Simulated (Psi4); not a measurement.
**CSeO (SMILES O=C=[Se]): wB97M-V/def2-TZVP**

What is the vertical ionisation energy of CSeO at wB97M-V/def2-TZVP? 

Program for the calculation: Psi4 1.11.

**Measured values to compare with.**

From NIST CCCBDB, for the gas: dipole moment 0.75 D.

The runs below are set against these values where they give the same quantity.

## (1) The molecule

CSeO has 3 atoms, charge 0, and is taken as a singlet. As SMILES, `O=C=[Se]`. The coordinates come from a PBE0-D4/def2-TZVP relaxation.

Bond lengths: O1–C2 1.149 Å, C2–Se3 1.707 Å. Angles: O1–C2–Se3 180.0°.

## (2) The energy at wB97M-V/def2-TZVP

Contents of cose.json:

```json
{
  "schema_name": "qcschema_input",
  "schema_version": 1,
  "molecule": {
    "schema_name": "qcschema_molecule",
    "schema_version": 2,
    "symbols": ["O", "C", "Se"],
    "geometry": [-1.54949983, 1.88012632, -0.6548279, -0.21565555, 0.26168927, -0.09114149, 1.76517428, -2.14179669, 0.74596939],
    "molecular_charge": 0,
    "molecular_multiplicity": 1,
    "fix_symmetry": "c1"
  },
  "driver": "energy",
  "model": {
    "method": "wb97m-v",
    "basis": "def2-TZVP"
  },
  "keywords": {
    "reference": "rks",
    "puream": true,
    "e_convergence": 1e-09,
    "d_convergence": 1e-08,
    "scf_type": "pk",
    "dft_radial_points": 99,
    "dft_spherical_points": 590
  }
}
```

The run is started by

```
$ psi4 --qcschema cose.json -n 1 --memory 2200MB
```

stdout:

```text
[...]
  Running in c1 symmetry.
[...]
  Nuclear repulsion =  135.757233535080303
[...]
  Multiplicity = 1
[...]
  Nalpha       = 24
  Nbeta        = 24
[...]
    Number of basis functions: 110
[...]
   @RKS iter   1: -2514.07322849879620   -2.24639e+00   1.87439e-02 ADIIS/DIIS
[...]
   @RKS iter  11: -2514.77955159123030   -1.68257e-11   9.43639e-09 DIIS
[...]
    Orbital Energies [Eh]
    ---------------------
    Doubly Occupied:
       1A   -454.543900     2A    -58.396974     3A    -52.324931
       4A    -52.322511     5A    -52.322511     6A    -19.427955
       7A    -10.514932     8A     -8.030919     9A     -5.936460
      10A     -5.926619    11A     -5.926619    12A     -2.258100
      13A     -2.253529    14A     -2.253529    15A     -2.245626
      16A     -2.245626    17A     -1.284361    18A     -0.901797
      19A     -0.674080    20A     -0.594242    21A     -0.594242
      22A     -0.560937    23A     -0.371754    24A     -0.371754
[...]
  @RKS Final Energy: -2514.77955159123030
   => Energetics <=
    Nuclear Repulsion Energy =            135.7572335350803030
    One-Electron Energy =               -3767.2871884401529314
    Two-Electron Energy =                1196.2982803233260256
    DFT Exchange-Correlation Energy =     -79.7476227196747089
    Empirical Dispersion Energy =           0.0000000000000000
    VV10 Nonlocal Energy =                  0.1997457101916749
    Total Energy =                      -2514.7795515912303017
[...]
 Multipole Moments:
 ------------------------------------------------------------------------------------
     Multipole            Electronic (a.u.)      Nuclear  (a.u.)        Total (a.u.)
 ------------------------------------------------------------------------------------
 L = 1.  Multiply by 2.5417464519 to convert [e a0] to [Debye]
 Dipole X            :         -0.0000204            0.0000204           -0.0000001
 Dipole Y            :         -0.0000033            0.0000033           -0.0000000
 Dipole Z            :         -7.1529898            6.9137847           -0.2392052
 Magnitude           :                                                    0.2392052
[...]
```

The result, in JSON:

```text
{
 "driver": "energy",
 "model": {
  "method": "wb97m-v",
  "basis": "def2-TZVP"
 },
 "success": true,
 "return_result": -2514.7795515912303,
 "properties": {
  "calcinfo_nbasis": 110,
  "calcinfo_nmo": 110,
  "calcinfo_nalpha": 24,
  "calcinfo_nbeta": 24,
  "calcinfo_natom": 3,
  "nuclear_repulsion_energy": 135.7572335350803,
  "return_energy": -2514.7795515912303,
  "scf_one_electron_energy": -3767.287188440153,
  "scf_two_electron_energy": 1196.298280323326,
  "scf_vv10_energy": 0.19974571019167492,
  "scf_xc_energy": -79.74762271967471,
  "scf_dipole_moment": [-6.325541350494412e-08, -1.031982482635862e-08, -0.23920515298591027],
  "scf_total_energy": -2514.7795515912303,
  "scf_iterations": 11
 }
}
```

Run time: 50 s. Hardware: 1 thread of AMD EPYC 7R43 (Zen 3), shared host; peak memory 1 GiB.

## (3) The doublet cation

Contents of job.in:

```
memory 2200 mb

molecule {
  1 2
  O     -0.819960     0.994920    -0.346520
  C     -0.114120     0.138480    -0.048230
  Se     0.934090    -1.133390     0.394750
  symmetry c1
}

set {
  basis                def2-TZVP
  reference            uks
  puream               true
  e_convergence        1e-09
  d_convergence        1e-08
  scf_type             pk
  dft_radial_points    99
  dft_spherical_points 590
  maxiter              100
}

result = energy("wb97m-v")
print_variables()
```

The run is started by

```
$ psi4 job.in job.out -n 1
```

job.out:

```text
[...]
  Running in c1 symmetry.
[...]
  Nuclear repulsion =  135.757233553286994
[...]
  Multiplicity = 2
[...]
  Nalpha       = 24
  Nbeta        = 23
[...]
    Number of basis functions: 110
[...]
   @UKS iter   1: -2513.82075548637113   -1.99392e+00   1.77175e-02 DIIS/ADIIS
[...]
   @UKS iter  14: -2514.39575603880257   -1.86446e-11   7.26597e-09 DIIS
[...]
   @S^2 Observed:                7.579157856E-01
[...]
    Orbital Energies [Eh]
    ---------------------
    Alpha Occupied:
       1A   -454.875133     2A    -58.725500     3A    -52.655463
       4A    -52.652865     5A    -52.649727     6A    -19.717753
       7A    -10.786081     8A     -8.359266     9A     -6.265069
      10A     -6.261221    11A     -6.248726    12A     -2.588102
      13A     -2.586836    14A     -2.576665    15A     -2.574288
      16A     -2.572268    17A     -1.554498    18A     -1.214745
      19A     -0.939571    20A     -0.866172    21A     -0.856516
      22A     -0.851658    23A     -0.689909    24A     -0.658569
    Alpha Virtual:
      25A     -0.228651    26A     -0.217223    27A     -0.165667
[...]
  @UKS Final Energy: -2514.39575603880257
   => Energetics <=
    Nuclear Repulsion Energy =            135.7572335532869943
    One-Electron Energy =               -3752.5592258923566078
    Two-Electron Energy =                1181.7991246814556234
    DFT Exchange-Correlation Energy =     -79.5902369505514145
    Empirical Dispersion Energy =           0.0000000000000000
    VV10 Nonlocal Energy =                  0.1973485693631176
    Total Energy =                      -2514.3957560388025740
[...]
 Multipole Moments:
 ------------------------------------------------------------------------------------
     Multipole            Electronic (a.u.)      Nuclear  (a.u.)        Total (a.u.)
 ------------------------------------------------------------------------------------
 L = 1.  Multiply by 2.5417464519 to convert [e a0] to [Debye]
 Dipole X            :         -0.0000188            0.0000204            0.0000016
 Dipole Y            :         -0.0000030            0.0000033            0.0000003
 Dipole Z            :         -6.9069055            6.9137847            0.0068791
 Magnitude           :                                                    0.0068791
[...]
```

Run time: 74 s. Hardware: 1 thread of AMD EPYC 7R43 (Zen 3), shared host; peak memory 1 GiB.

## (4) Outcome

At wB97M-V/def2-TZVP:

| quantity | value |
| --- | --- |
| singlet CSeO: total energy | -2514.77955 Eh |
| singlet CSeO: dipole moment | 0.61 D |
| singlet CSeO: HOMO energy | -10.12 eV |
| singlet CSeO: LUMO energy | 1.18 eV |
| singlet CSeO: HOMO–LUMO gap | 11.30 eV |
| doublet cation: total energy | -2514.39576 Eh |
| doublet cation: HOMO energy (highest over α and β) | -17.55 eV |
| doublet cation: LUMO energy (lowest over α and β) | -10.77 eV |
| doublet cation: ⟨S²⟩ | 0.758 |
| vertical ionisation energy (to the doublet cation) | 10.444 eV |

**Reading.** The vertical ionisation energy comes to 10.44 eV (1008 kJ/mol). The negative HOMO energy of the first species, 10.12 eV, lies 0.33 eV below that difference. At wB97M-V/def2-TZVP: The measured dipole moment is 0.75 D (NIST CCCBDB); the computed value is 0.14 D (19 %) too low.
